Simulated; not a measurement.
# C₂H₉FGaP: a spread of methods and bases

How do the results and run time of C₂H₉FGaP respond when the settings are drawn wide?

Computed with an electronic-structure code, Gaussian basis. Level: the settings change from run to run.

### Step 1. The relaxed structure

An earlier PBE0-D4 in a triple-zeta def2 set relaxation fixed the geometry.

SMILES `[CH3][Ga-]([CH3])([F])[PH3+]`, 14 atoms, charge 0, spin multiplicity 1.

Atoms are counted from 1 here; the program's logs count them from 0.

Bond lengths: C1–Ga2 1.969 Å, C1–H6 1.093 Å, C1–H7 1.091 Å, C1–H8 1.092 Å, Ga2–C3 1.969 Å, Ga2–F4 1.799 Å, Ga2–P5 2.654 Å, C3–H9 1.091 Å, C3–H10 1.092 Å, C3–H11 1.093 Å, P5–H12 1.412 Å, P5–H13 1.409 Å, P5–H14 1.412 Å. Angles: Ga2–C1–H6 109.9°, Ga2–C1–H7 110.8°, Ga2–C1–H8 111.7°, H6–C1–H7 107.8°, H6–C1–H8 107.7°, H7–C1–H8 108.8°, C1–Ga2–C3 129.7°, C1–Ga2–F4 112.7°, C1–Ga2–P5 101.2°, C3–Ga2–F4 112.7°, C3–Ga2–P5 101.4°, F4–Ga2–P5 87.4°, Ga2–C3–H9 110.7°, Ga2–C3–H10 111.8°, Ga2–C3–H11 109.9°, H9–C3–H10 108.8°, H9–C3–H11 107.8°, H10–C3–H11 107.7° and more.

As a file:

```mol
C2H9FGaP
  3D, bonds by distance, orders not assigned

 14 13  0  0  0  0  0  0  0  0999 V2000
   -1.7030    1.1908   -0.3060 C   0  0
    0.1604    0.7092    0.1084 Ga  0  0
    0.9888    0.2677    1.8388 C   0  0
    1.3347    1.4011   -1.0660 F   0  0
    0.4009   -1.5927   -1.1909 P   0  0
   -1.9354    2.1730    0.1130 H   0  0
   -1.8582    1.2430   -1.3851 H   0  0
   -2.4099    0.4733    0.1169 H   0  0
    2.0136   -0.0806    1.6985 H   0  0
    0.4258   -0.5011    2.3730 H   0  0
    1.0216    1.1570    2.4732 H   0  0
    0.9724   -2.7448   -0.6078 H   0  0
    1.2571   -1.4904   -2.3051 H   0  0
   -0.6816   -2.2345   -1.8318 H   0  0
  1  2  8  0
  2  3  8  0
  2  4  8  0
  2  5  8  0
  1  6  8  0
  1  7  8  0
  1  8  8  0
  3  9  8  0
  3 10  8  0
  3 11  8  0
  5 12  8  0
  5 13  8  0
  5 14  8  0
M  END
```

### Step 2. wB97/x2c-TZVPPall

Set apart from the defaults: unrestricted orbitals.

Contents of in.yaml:

```yaml
crystal:
  periodic: [false, false, false]
  atoms:
    - {symbol: C, position_ang: [-1.703029, 1.190755, -0.306050]}
    - {symbol: Ga, position_ang: [0.160357, 0.709206, 0.108381]}
    - {symbol: C, position_ang: [0.988756, 0.267668, 1.838751]}
    - {symbol: F, position_ang: [1.334725, 1.401054, -1.065993]}
    - {symbol: P, position_ang: [0.400852, -1.592749, -1.190932]}
    - {symbol: H, position_ang: [-1.935442, 2.173029, 0.112969]}
    - {symbol: H, position_ang: [-1.858247, 1.242965, -1.385149]}
    - {symbol: H, position_ang: [-2.409919, 0.473256, 0.116897]}
    - {symbol: H, position_ang: [2.013598, -0.080564, 1.698470]}
    - {symbol: H, position_ang: [0.425779, -0.501105, 2.372986]}
    - {symbol: H, position_ang: [1.021619, 1.156964, 2.473198]}
    - {symbol: H, position_ang: [0.972368, -2.744843, -0.607755]}
    - {symbol: H, position_ang: [1.257099, -1.490449, -2.305058]}
    - {symbol: H, position_ang: [-0.681617, -2.234486, -1.831813]}
basis:
  gaussian: {orbitals: x2c-TZVPPall}
magnetization: {spin_polarized: true, initial_magnetization: 0}
hamiltonian: {xc: {name: wB97}}
output: {forces: true}
```

Run with:

```console
dft run in.yaml --threads 4 --pin off --events-out ev --progress --plain --max-ram 11315MiB
```

What it wrote, cut to the lines that bear on the results:

```text
Functional definition: wB97
  name "wB97"
  cite "Chai & Head-Gordon, J. Chem. Phys. 128, 084106 (2008) doi:10.1063/1.2834918"
  cite "Becke, J. Chem. Phys. 107, 8554 (1997) doi:10.1063/1.475007"
[...]
  # The coefficients of nought are those of the uniform gas.
[...]
      + integral(e_c_pw_opposite_spin*poly(b97_u_opposite, 1, cos1, cos2, cos3, cos4))
1703 factors; their error is unknown
528 factors; integrals over basis functions are off by at most 2.5e-5 eV
[...]
mean field -67155.70084164 eV, -2467.9264861612 hartree, gradient 2.6e-5 eV, S^2 0.000000; 0 other end points of the search recorded, 0 dependent functions left out
[...]
reference -67155.70082858 eV, -2467.9264856815 hartree; 38, 38 occupied and 271, 271 virtual orbitals, 1703 factors
Total energy: -67155.70082858 eV, -2467.9264856815 hartree
Relativity: scalar
Atom 0 at    -1.703029     1.190755    -0.306050 Å, force     0.291454    -0.038088     0.062284 eV/Å
Atom 1 at     0.160357     0.709206     0.108381 Å, force    -0.255583    -0.010721     0.315562 eV/Å
Atom 2 at     0.988756     0.267668     1.838751 Å, force    -0.112987     0.099523    -0.259727 eV/Å
Atom 3 at     1.334725     1.401054    -1.065993 Å, force     0.066187     0.040928    -0.065150 eV/Å
Atom 4 at     0.400852    -1.592749    -1.190932 Å, force     0.042785    -0.252189    -0.164243 eV/Å
Atom 5 at    -1.935442     2.173029     0.112969 Å, force    -0.003720    -0.020527    -0.012757 eV/Å
Atom 6 at    -1.858247     1.242965    -1.385149 Å, force    -0.000044    -0.001764     0.010243 eV/Å
Atom 7 at    -2.409919     0.473256     0.116897 Å, force     0.011343     0.003284    -0.003227 eV/Å
Atom 8 at     2.013598    -0.080564     1.698470 Å, force    -0.010048     0.001253     0.002798 eV/Å
Atom 9 at     0.425779    -0.501105     2.372986 Å, force     0.002276     0.006207    -0.010219 eV/Å
Atom 10 at     1.021619     1.156964     2.473198 Å, force     0.004153    -0.023172    -0.006543 eV/Å
Atom 11 at     0.972368    -2.744843    -0.607755 Å, force    -0.056120     0.118678    -0.048366 eV/Å
Atom 12 at     1.257099    -1.490449    -2.305058 Å, force    -0.080299     0.008196     0.110711 eV/Å
Atom 13 at    -0.681617    -2.234486    -1.831813 Å, force     0.100603     0.068394     0.068635 eV/Å
Dipole moment:    -0.281362    -0.825747    -0.004936 e Å
```

Wall time 19 s (4 threads of Intel Xeon Platinum 8259CL at 2.50GHz, shared host); peak memory 1.1 GiB.

Largest force 0.406 eV/Å, dipole 4.19 D, ⟨S²⟩ 0.000.

### Step 3. r2SCANh/def2-TZVPP

Set apart from the defaults: atoms shaken by 0.08 Å.

Contents of in.yaml:

```yaml
crystal:
  periodic: [false, false, false]
  atoms:
    - {symbol: C, position_ang: [-1.602416, 1.066989, -0.331926]}
    - {symbol: Ga, position_ang: [0.120091, 0.742160, 0.011523]}
    - {symbol: C, position_ang: [0.927347, 0.438467, 1.836036]}
    - {symbol: F, position_ang: [1.185412, 1.490864, -1.017465]}
    - {symbol: P, position_ang: [0.440201, -1.675299, -1.286538]}
    - {symbol: H, position_ang: [-1.920951, 2.101896, 0.009803]}
    - {symbol: H, position_ang: [-1.737584, 1.108388, -1.352602]}
    - {symbol: H, position_ang: [-2.341251, 0.504369, 0.099951]}
    - {symbol: H, position_ang: [2.040525, -0.168878, 1.829908]}
    - {symbol: H, position_ang: [0.344852, -0.483949, 2.491563]}
    - {symbol: H, position_ang: [0.951747, 1.268635, 2.556545]}
    - {symbol: H, position_ang: [0.804032, -2.685781, -0.569956]}
    - {symbol: H, position_ang: [1.198465, -1.511551, -2.229318]}
    - {symbol: H, position_ang: [-0.561200, -2.250977, -1.835450]}
basis:
  gaussian: {orbitals: def2-TZVPP}
hamiltonian: {xc: {name: r2SCANh}}
```

The command is unchanged.

What it wrote, cut to the lines that bear on the results:

```text
Functional definition: r2SCANh
  name "r2SCANh"
  cite "Bursch, Neugebauer, Ehlert & Grimme, J. Chem. Phys. 156, 134105 (2022) doi:10.1063/5.0086040"
  cite "Furness, Kaplan, Ning, Perdew & Sun, J. Phys. Chem. Lett. 11, 8208 (2020) doi:10.1021/acs.jpclett.0c02405"
  cite "Furness, Kaplan, Ning, Perdew & Sun, J. Phys. Chem. Lett. 11, 9248 (2020) doi:10.1021/acs.jpclett.0c03077"
  parent r2scan
[...]
1725 factors; their error is unknown
[...]
mean field -66601.72227673 eV, -2447.5681494011 hartree, gradient 1.5e-5 eV, S^2 0.000000; 0 other end points of the search recorded, 0 dependent functions left out
reference -66601.72229032 eV, -2447.5681499003 hartree; 38, 38 occupied and 271, 271 virtual orbitals, 1725 factors
Total energy: -66601.72229032 eV, -2447.5681499003 hartree
```

Run time: 7 s. Hardware: 4 threads of Intel Xeon Platinum 8259CL at 2.50GHz, shared host; peak memory 0.84 GiB.

### Step 4. wB97X/cc-pVTZ

This run has atoms shaken by 0.15 Å.

Contents of in.yaml:

```yaml
crystal:
  periodic: [false, false, false]
  atoms:
    - {symbol: C, position_ang: [-1.773054, 1.099916, -0.081473]}
    - {symbol: Ga, position_ang: [0.253271, 0.507403, 0.088036]}
    - {symbol: C, position_ang: [0.978327, 0.215273, 1.848197]}
    - {symbol: F, position_ang: [1.327235, 1.418204, -0.982912]}
    - {symbol: P, position_ang: [0.546327, -1.639169, -1.315172]}
    - {symbol: H, position_ang: [-1.768941, 1.981824, -0.055558]}
    - {symbol: H, position_ang: [-1.916078, 1.279366, -1.363348]}
    - {symbol: H, position_ang: [-2.523812, 0.542821, 0.323956]}
    - {symbol: H, position_ang: [2.080771, -0.197439, 1.466116]}
    - {symbol: H, position_ang: [0.612607, -0.521534, 2.243543]}
    - {symbol: H, position_ang: [1.014122, 1.099037, 2.161061]}
    - {symbol: H, position_ang: [0.999979, -2.519834, -0.618189]}
    - {symbol: H, position_ang: [1.468411, -1.575912, -2.151894]}
    - {symbol: H, position_ang: [-0.616470, -2.218018, -1.585957]}
basis:
  gaussian: {orbitals: cc-pVTZ}
hamiltonian: {xc: {name: wB97X}}
output: {forces: true}
```

Launched as before.

What it wrote, cut to the lines that bear on the results:

```text
Functional definition: wB97X
  name "wB97X"
  cite "Chai & Head-Gordon, J. Chem. Phys. 128, 084106 (2008) doi:10.1063/1.2834918"
  cite "Becke, J. Chem. Phys. 107, 8554 (1997) doi:10.1063/1.475007"
[...]
  # The coefficients of nought are those of the uniform gas.
[...]
      + exact_x_lr(omega)
[...]
      + integral(e_c_pw_opposite_spin*poly(b97_u_opposite, 1, cos1, cos2, cos3, cos4))
1664 factors; their error is unknown
420 factors; integrals over basis functions are off by at most 8.5e-6 eV
[...]
mean field -66603.84843525 eV, -2447.6462842853 hartree, gradient 2.8e-5 eV, S^2 0.000000; 0 other end points of the search recorded, 0 dependent functions left out
[...]
reference -66603.84839272 eV, -2447.6462827226 hartree; 38, 38 occupied and 255, 255 virtual orbitals, 1664 factors
Total energy: -66603.84839272 eV, -2447.6462827226 hartree
[...]
Atom 4 at     0.546327    -1.639169    -1.315172 Å, force    -4.400295     6.167080     1.823440 eV/Å
Atom 5 at    -1.768941     1.981824    -0.055558 Å, force    -0.314522    13.201922     2.367373 eV/Å
Atom 6 at    -1.916078     1.279366    -1.363348 Å, force     0.064720    -1.688537     3.091785 eV/Å
Atom 7 at    -2.523812     0.542821     0.323956 Å, force    -2.043414    -1.182235     1.032102 eV/Å
Atom 8 at     2.080771    -0.197439     1.466116 Å, force    -2.370796     1.430046     1.402050 eV/Å
Atom 9 at     0.612607    -0.521534     2.243543 Å, force    -4.351467    -7.328621     5.211689 eV/Å
Atom 10 at     1.014122     1.099037     2.161061 Å, force     0.475394     6.923345     3.688828 eV/Å
Atom 11 at     0.999979    -2.519834    -0.618189 Å, force     2.728945    -5.205448     4.244374 eV/Å
Atom 12 at     1.468411    -1.575912    -2.151894 Å, force     3.153666    -0.014318    -4.395038 eV/Å
Atom 13 at    -0.616470    -2.218018    -1.585957 Å, force    -1.563637    -1.000750    -1.569646 eV/Å
Dipole moment:    -0.079109    -1.073549    -0.246150 e Å
```

It took 15 s on 4 threads of Intel Xeon Platinum 8259CL at 2.50GHz, shared host; peak memory 1.3 GiB.

Largest force 13.416 eV/Å, dipole 5.30 D.

### Step 5. r2SCAN50/def2-mTZVP

This run has density fitting with cc-pVTZ-jkfit, D3(BJ) with three-body dispersion.

Contents of in.yaml:

```yaml
crystal:
  periodic: [false, false, false]
  atoms:
    - {symbol: C, position_ang: [-1.703029, 1.190755, -0.306050]}
    - {symbol: Ga, position_ang: [0.160357, 0.709206, 0.108381]}
    - {symbol: C, position_ang: [0.988756, 0.267668, 1.838751]}
    - {symbol: F, position_ang: [1.334725, 1.401054, -1.065993]}
    - {symbol: P, position_ang: [0.400852, -1.592749, -1.190932]}
    - {symbol: H, position_ang: [-1.935442, 2.173029, 0.112969]}
    - {symbol: H, position_ang: [-1.858247, 1.242965, -1.385149]}
    - {symbol: H, position_ang: [-2.409919, 0.473256, 0.116897]}
    - {symbol: H, position_ang: [2.013598, -0.080564, 1.698470]}
    - {symbol: H, position_ang: [0.425779, -0.501105, 2.372986]}
    - {symbol: H, position_ang: [1.021619, 1.156964, 2.473198]}
    - {symbol: H, position_ang: [0.972368, -2.744843, -0.607755]}
    - {symbol: H, position_ang: [1.257099, -1.490449, -2.305058]}
    - {symbol: H, position_ang: [-0.681617, -2.234486, -1.831813]}
basis:
  gaussian: {orbitals: def2-mTZVP, fitting: {mean_field: cc-pVTZ-jkfit}}
hamiltonian: {xc: {name: r2SCAN50}, dispersion: d3bjatm}
output: {forces: true}
```

The command is unchanged.

What it wrote, cut to the lines that bear on the results:

```text
Functional definition: r2SCAN50
  name "r2SCAN50"
  cite "Bursch, Neugebauer, Ehlert & Grimme, J. Chem. Phys. 156, 134105 (2022) doi:10.1063/5.0086040"
  cite "Furness, Kaplan, Ning, Perdew & Sun, J. Phys. Chem. Lett. 11, 8208 (2020) doi:10.1021/acs.jpclett.0c02405"
  cite "Furness, Kaplan, Ning, Perdew & Sun, J. Phys. Chem. Lett. 11, 9248 (2020) doi:10.1021/acs.jpclett.0c03077"
  parent r2scan
[...]
835 factors; integrals over basis functions are off by at most 1.2e-1 eV
[...]
mean field -66601.55182393 eV, -2447.5618853761 hartree, gradient 3.2e-5 eV, S^2 0.000000; 0 other end points of the search recorded, 0 dependent functions left out
[...]
reference -66601.55183268 eV, -2447.5618856979 hartree; 38, 38 occupied and 104, 104 virtual orbitals, 835 factors
Total energy: -66601.66568980 eV, -2447.5660698696 hartree
[...]
Atom 4 at     0.400852    -1.592749    -1.190932 Å, force     0.064031    -0.299090    -0.212508 eV/Å
Atom 5 at    -1.935442     2.173029     0.112969 Å, force     0.014389    -0.269932    -0.136173 eV/Å
Atom 6 at    -1.858247     1.242965    -1.385149 Å, force     0.006007    -0.000315     0.298905 eV/Å
Atom 7 at    -2.409919     0.473256     0.116897 Å, force     0.158858     0.215017    -0.131962 eV/Å
Atom 8 at     2.013598    -0.080564     1.698470 Å, force    -0.273204     0.093872     0.077167 eV/Å
Atom 9 at     0.425779    -0.501105     2.372986 Å, force     0.180667     0.207828    -0.113437 eV/Å
Atom 10 at     1.021619     1.156964     2.473198 Å, force     0.017217    -0.270366    -0.135075 eV/Å
Atom 11 at     0.972368    -2.744843    -0.607755 Å, force    -0.090797     0.207633    -0.070359 eV/Å
Atom 12 at     1.257099    -1.490449    -2.305058 Å, force    -0.138908     0.009291     0.190143 eV/Å
Atom 13 at    -0.681617    -2.234486    -1.831813 Å, force     0.161359     0.128333     0.118089 eV/Å
Dipole moment:    -0.298780    -0.872797    -0.003444 e Å
```

Run time: 3.2 s. Hardware: 4 threads of Intel Xeon Platinum 8259CL at 2.50GHz, shared host.

Largest force 0.444 eV/Å, dipole 4.43 D.

### Step 6. r2SCAN/cc-pVTZ-DK

This run has charge +1, multiplicity 2.

in.yaml: that of step 5 with these lines changed.

```diff
@@ -18,4 +18,6 @@
 basis:
-  gaussian: {orbitals: def2-mTZVP, fitting: {mean_field: cc-pVTZ-jkfit}}
-hamiltonian: {xc: {name: r2SCAN50}, dispersion: d3bjatm}
+  gaussian: {orbitals: cc-pVTZ-DK}
+total_charge: 1
+magnetization: {spin_polarized: true, initial_magnetization: 1}
+hamiltonian: {xc: {name: r2SCAN}}
 output: {forces: true}
```

The command is unchanged.

What it wrote, cut to the lines that bear on the results:

```text
Functional definition: r2SCAN
  name "r2SCAN"
  cite "Furness, Kaplan, Ning, Perdew & Sun, J. Phys. Chem. Lett. 11, 8208 (2020) doi:10.1021/acs.jpclett.0c02405"
  cite "Furness, Kaplan, Ning, Perdew & Sun, J. Phys. Chem. Lett. 11, 9248 (2020) doi:10.1021/acs.jpclett.0c03077"
  parent r2scan
[...]
1656 factors; their error is unknown
[...]
mean field -67138.66272645 eV, -2467.3003469771 hartree, gradient 9.3e-6 eV, S^2 0.760629; 5 other end points of the search recorded, 0 dependent functions left out
[...]
reference -67138.66274436 eV, -2467.3003476352 hartree; 38, 37 occupied and 255, 256 virtual orbitals, 1656 factors
Total energy: -67138.66274436 eV, -2467.3003476352 hartree
Relativity: scalar
Atom 0 at    -1.703029     1.190755    -0.306050 Å, force    -2.148653     0.757637     0.198232 eV/Å
[...]
Atom 4 at     0.400852    -1.592749    -1.190932 Å, force     0.043156    -0.155776    -0.131008 eV/Å
Atom 5 at    -1.935442     2.173029     0.112969 Å, force     0.422688     0.002301     0.181094 eV/Å
Atom 6 at    -1.858247     1.242965    -1.385149 Å, force     0.775193    -0.213593    -0.138721 eV/Å
Atom 7 at    -2.409919     0.473256     0.116897 Å, force     0.445771    -0.228853     0.194338 eV/Å
Atom 8 at     2.013598    -0.080564     1.698470 Å, force    -0.066354     0.076370    -0.808615 eV/Å
Atom 9 at     0.425779    -0.501105     2.372986 Å, force    -0.330503     0.036221    -0.423554 eV/Å
Atom 10 at     1.021619     1.156964     2.473198 Å, force    -0.222305     0.221418    -0.331609 eV/Å
Atom 11 at     0.972368    -2.744843    -0.607755 Å, force     0.004788     0.079645     0.149973 eV/Å
Atom 12 at     1.257099    -1.490449    -2.305058 Å, force     0.036223     0.149958     0.014473 eV/Å
Atom 13 at    -0.681617    -2.234486    -1.831813 Å, force    -0.104965     0.111879     0.069827 eV/Å
Dipole moment:    -0.519909    -0.576784     0.401400 e Å
```

Run time: 24 s. Hardware: 4 threads of Intel Xeon Platinum 8259CL at 2.50GHz, shared host; peak memory 0.73 GiB.

Largest force 2.447 eV/Å, ⟨S²⟩ 0.761.

### Step 7. BLYP/cc-pVDZ

Options: multiplicity 3, density fitting with def2-universal-jkfit, high accuracy.

in.yaml: that of step 6 with these lines changed.

```diff
@@ -18,6 +18,6 @@
 basis:
-  gaussian: {orbitals: cc-pVTZ-DK}
-total_charge: 1
-magnetization: {spin_polarized: true, initial_magnetization: 1}
-hamiltonian: {xc: {name: r2SCAN}}
+  gaussian: {orbitals: cc-pVDZ, fitting: {mean_field: def2-universal-jkfit}}
+magnetization: {spin_polarized: true, initial_magnetization: 2}
+hamiltonian: {xc: {name: BLYP}}
+accuracy: high
 output: {forces: true}
```

Launched as before.

What it wrote, cut to the lines that bear on the results:

```text
Functional definition: BLYP
  name "BLYP"
  cite "Becke, Phys. Rev. A 38, 3098 (1988) doi:10.1103/PhysRevA.38.3098"
  cite "Lee, Yang & Parr, Phys. Rev. B 37, 785 (1988) doi:10.1103/PhysRevB.37.785"
[...]
783 factors; integrals over basis functions are off by at most 3.6e-1 eV
[...]
mean field -66598.54813021 eV, -2447.4515016679 hartree, gradient 7.4e-8 eV, S^2 2.003105; 10 other end points of the search recorded, 0 dependent functions left out
[...]
reference -66598.54820470 eV, -2447.4515044055 hartree; 39, 37 occupied and 93, 95 virtual orbitals, 783 factors
Total energy: -66598.54820470 eV, -2447.4515044055 hartree
Atom 0 at    -1.703029     1.190755    -0.306050 Å, force    -0.339439    -0.232676    -0.328459 eV/Å
Atom 1 at     0.160357     0.709206     0.108381 Å, force    -0.459004    -0.537139     0.392748 eV/Å
[...]
Atom 4 at     0.400852    -1.592749    -1.190932 Å, force    -0.777946     0.119627     2.990404 eV/Å
Atom 5 at    -1.935442     2.173029     0.112969 Å, force     0.105783     0.607196     0.287948 eV/Å
Atom 6 at    -1.858247     1.242965    -1.385149 Å, force    -0.089169     0.033622    -0.524085 eV/Å
Atom 7 at    -2.409919     0.473256     0.116897 Å, force    -0.255358    -0.373831     0.199752 eV/Å
Atom 8 at     2.013598    -0.080564     1.698470 Å, force     0.472848    -0.157070    -0.084995 eV/Å
Atom 9 at     0.425779    -0.501105     2.372986 Å, force    -0.302974    -0.365793     0.176227 eV/Å
Atom 10 at     1.021619     1.156964     2.473198 Å, force    -0.074473     0.677672     0.147122 eV/Å
Atom 11 at     0.972368    -2.744843    -0.607755 Å, force     0.813671    -0.008795     0.768618 eV/Å
Atom 12 at     1.257099    -1.490449    -2.305058 Å, force     1.208437     0.064741    -2.203341 eV/Å
Atom 13 at    -0.681617    -2.234486    -1.831813 Å, force    -1.396147    -0.033649    -1.365829 eV/Å
Dipole moment:    -0.292187    -0.261324     0.325151 e Å
```

It took 31 s on 4 threads of Intel Xeon Platinum 8259CL at 2.50GHz, shared host.

Largest force 3.092 eV/Å, dipole 2.45 D, ⟨S²⟩ 2.003.

### Step 8. SVWN5/x2c-TZVPPall

Set apart from the defaults: atoms shaken by 0.15 Å.

Contents of in.yaml:

```yaml
crystal:
  periodic: [false, false, false]
  atoms:
    - {symbol: C, position_ang: [-1.780398, 1.199844, -0.357206]}
    - {symbol: Ga, position_ang: [0.185240, 0.481113, 0.095977]}
    - {symbol: C, position_ang: [1.039841, -0.025375, 1.839601]}
    - {symbol: F, position_ang: [1.423992, 1.441627, -0.907279]}
    - {symbol: P, position_ang: [0.423952, -1.744154, -0.976681]}
    - {symbol: H, position_ang: [-2.025854, 2.050849, 0.134555]}
    - {symbol: H, position_ang: [-1.637839, 1.205630, -1.313672]}
    - {symbol: H, position_ang: [-2.544685, 0.552743, 0.242872]}
    - {symbol: H, position_ang: [2.050800, -0.248857, 1.697621]}
    - {symbol: H, position_ang: [0.305725, -0.450589, 2.187755]}
    - {symbol: H, position_ang: [1.180398, 1.156706, 2.600900]}
    - {symbol: H, position_ang: [1.072413, -2.890682, -0.640049]}
    - {symbol: H, position_ang: [1.362706, -1.438985, -2.090370]}
    - {symbol: H, position_ang: [-0.739518, -2.329239, -2.230161]}
basis:
  gaussian: {orbitals: x2c-TZVPPall}
hamiltonian: {xc: {name: SVWN5}}
output: {forces: true}
```

Same command.

What it wrote, cut to the lines that bear on the results:

```text
Functional definition: SVWN5
  name "SVWN5"
  cite "Dirac, Proc. Camb. Phil. Soc. 26, 376 (1930) doi:10.1017/S0305004100016108"
  cite "Slater, Phys. Rev. 81, 385 (1951) doi:10.1103/PhysRev.81.385"
  cite "Vosko, Wilk & Nusair, Can. J. Phys. 58, 1200 (1980) doi:10.1139/p80-159"
[...]
1703 factors; their error is unknown
[...]
mean field -66988.35624518 eV, -2461.7766856715 hartree, gradient 1.1e-5 eV, S^2 0.000000; 0 other end points of the search recorded, 0 dependent functions left out
[...]
reference -66988.35629440 eV, -2461.7766874807 hartree; 38, 38 occupied and 271, 271 virtual orbitals, 1703 factors
Total energy: -66988.35629440 eV, -2461.7766874807 hartree
Relativity: scalar
Atom 0 at    -1.780398     1.199844    -0.357206 Å, force     0.743246    -4.566145     6.754110 eV/Å
Atom 1 at     0.185240     0.481113     0.095977 Å, force    -0.151149     2.192311     0.421360 eV/Å
[...]
Atom 4 at     0.423952    -1.744154    -0.976681 Å, force    -1.920186     0.700444    -4.181456 eV/Å
Atom 5 at    -2.025854     2.050849     0.134555 Å, force     0.091898     3.570171     1.107054 eV/Å
Atom 6 at    -1.637839     1.205630    -1.313672 Å, force    -0.293818     0.031374    -6.079979 eV/Å
Atom 7 at    -2.544685     0.552743     0.242872 Å, force     1.082984     0.038882    -1.887446 eV/Å
Atom 8 at     2.050800    -0.248857     1.697621 Å, force     1.423429    -1.351477     0.080629 eV/Å
Atom 9 at     0.305725    -0.450589     2.187755 Å, force    -6.952887    -5.595495     4.606193 eV/Å
Atom 10 at     1.180398     1.156706     2.600900 Å, force    -0.663148    -3.305985    -2.385448 eV/Å
Atom 11 at     1.072413    -2.890682    -0.640049 Å, force     0.489332    -1.422013     0.481144 eV/Å
Atom 12 at     1.362706    -1.438985    -2.090370 Å, force    -0.578230    -0.061498     0.946411 eV/Å
Atom 13 at    -0.739518    -2.329239    -2.230161 Å, force     2.008394     0.773005     2.407923 eV/Å
Dipole moment:    -0.257355    -0.978488    -0.030958 e Å
```

Wall time 3.6 s (4 threads of Intel Xeon Platinum 8259CL at 2.50GHz, shared host).

Largest force 11.725 eV/Å, dipole 4.86 D.

[end of part 1 of 2]
